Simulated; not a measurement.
**Ba3LaZnReWO12: a single-point run**

Wanted: field gradients for Ba3LaZnReWO12.

Computed with an electronic-structure code (Kohn-Sham DFT, with the functional, basis and potentials that each input names, unless a step's input says otherwise).

### 1 The structure to begin with

The structure is trigonal, space group R3m (No. 160). Conventional cell: a = 5.740 Å, b = 5.740 Å, c = 27.760 Å, α = 90.00°, β = 90.00°, γ = 120.00°. Ba (site symmetry 3m) has 12 O at 2.87 to 2.96 Å as nearest neighbours. Ba (site symmetry 3m) has 12 O at 2.84 to 2.90 Å as nearest neighbours. Ba (site symmetry 3m) has 12 O at 2.75 to 2.94 Å as nearest neighbours. La (site symmetry 3m) has 12 O at 2.79 to 2.87 Å as nearest neighbours. Zn (site symmetry 3m) is surrounded by 6 O at 2.11 to 2.18 Å. Re (site symmetry 3m) has 6 O at 1.86 to 1.96 Å as nearest neighbours. W (site symmetry 3m) is surrounded by 6 O at 1.90 to 2.01 Å. O (site symmetry m) is surrounded by 1 W at 2.01 Å and 1 Zn at 2.11 Å and 1 La at 2.79 Å and 2 Ba at 2.87 Å.

Structure file:

```
Ba La Zn Re W O
1.0
     2.86981    1.65689    9.25347
    -2.86981    1.65689    9.25347
     0.00000   -3.31377    9.25347
Ba La Zn Re W O
3 1 1 1 1 12
Cartesian
  0.0000 0.0000 19.6670
  0.0000 0.0000 8.0830
  0.0000 0.0000 3.6356
  0.0000 0.0000 24.2257
  0.0000 0.0000 27.7414
  0.0000 0.0000 11.7163
  0.0000 0.0000 16.0413
  0.0000 1.6398 17.2072
  -1.4201 -0.8199 17.2072
  1.4201 -0.8199 17.2072
  -1.4071 0.8124 15.0580
  1.4071 0.8124 15.0580
  0.0000 -1.6248 15.0580
  0.0000 1.5787 12.7054
  -1.3672 -0.7894 12.7054
  1.3672 -0.7894 12.7054
  -1.3511 0.7801 10.5273
  1.3511 0.7801 10.5273
  0.0000 -1.5602 10.5273
```

### 2 The calculation

input.yaml reads:

```yaml
crystal:
  lattice:
    - [2.8698129655, 1.6568872882, 9.2534717443]
    - [-2.8698129655, 1.6568872882, 9.2534717443]
    - [0.0, -3.3137745763, 9.2534717443]
  atoms:
    - { symbol: Ba, position: [0.708454, 0.708454, 0.708454] }
    - { symbol: Ba, position: [0.29117, 0.29117, 0.29117] }
    - { symbol: Ba, position: [0.130965, 0.130965, 0.130965] }
    - { symbol: La, position: [0.872672, 0.872672, 0.872672] }
    - { symbol: Zn, position: [0.999316, 0.999316, 0.999316] }
    - { symbol: Re, position: [0.422049, 0.422049, 0.422049] }
    - { symbol: W, position: [0.577849, 0.577849, 0.577849] }
    - { symbol: O, position: [0.784799, 0.784799, 0.289947] }
    - { symbol: O, position: [0.289947, 0.784799, 0.784799] }
    - { symbol: O, position: [0.784799, 0.289947, 0.784799] }
    - { symbol: O, position: [0.37899, 0.869296, 0.37899] }
    - { symbol: O, position: [0.869296, 0.37899, 0.37899] }
    - { symbol: O, position: [0.37899, 0.37899, 0.869296] }
    - { symbol: O, position: [0.616485, 0.616485, 0.140076] }
    - { symbol: O, position: [0.140076, 0.616485, 0.616485] }
    - { symbol: O, position: [0.616485, 0.140076, 0.616485] }
    - { symbol: O, position: [0.222282, 0.693094, 0.222282] }
    - { symbol: O, position: [0.693094, 0.222282, 0.222282] }
    - { symbol: O, position: [0.222282, 0.222282, 0.693094] }
kpoints:
  mp_grid: { grid: [5, 5, 5] }
scf:
  occupations: { method: fermi_dirac, width: 0.02 }
  eigensolver: { kind: davidson }
hamiltonian:
  xc: pbe
  pseudopotentials: { kind: nc, accuracy: standard }
output:
  forces: true
  stress: true
  populations: true
  efg:
    quadrupole_moments_barn: { Ba: 0.236, La: 0.206, Zn: 0.122, Re: 2.18, O: -0.02558 }
    contact_densities: true
basis:
  precision: f64
```

The run is started by

```
$ dft run input.yaml --threads 1 --pin off --max-ram 2560MiB --backend cpu --events-out ev --progress --plain --runs-dir out
```

The program printed:

```text
Error: output.efg without hamiltonian.pseudopotentials.kind: paw|paw_fr|all_electron or hamiltonian.pseudopotentials.kind: all_electron — the all-electron EFG reconstruction needs the PAW one-centre densities; drop the efg request, or set kind: paw (paw_fr under spin-orbit coupling) (under a functional that reads the kinetic-energy density, kind: paw is refused in some combinations and carries risks of its own in the rest: see hamiltonian.xc for the refusals and hamiltonian.pseudopotentials.kind for the risks, both in the input reference; kind: paw is refused beside gw.static_remainder)
```

It took 0.01 s on 1 thread of Intel Xeon 6975P-C (Granite Rapids), shared host; peak memory 0.06 GiB.

### 3 What went wrong

The run ended at the input check. It says: «output.efg without hamiltonian.pseudopotentials.kind: paw|paw_fr|all_electron or hamiltonian.pseudopotentials.kind: all_electron — the all-electron EFG reconstruction needs the PAW one-centre densities; drop the efg request ...»


What to do: choose a set-up that the feature supports.

### 4 What came out

| quantity | value |
| --- | --- |
| ending | refused |
| cause | not implemented for this set-up |

In words: Nothing from this run should be quoted.
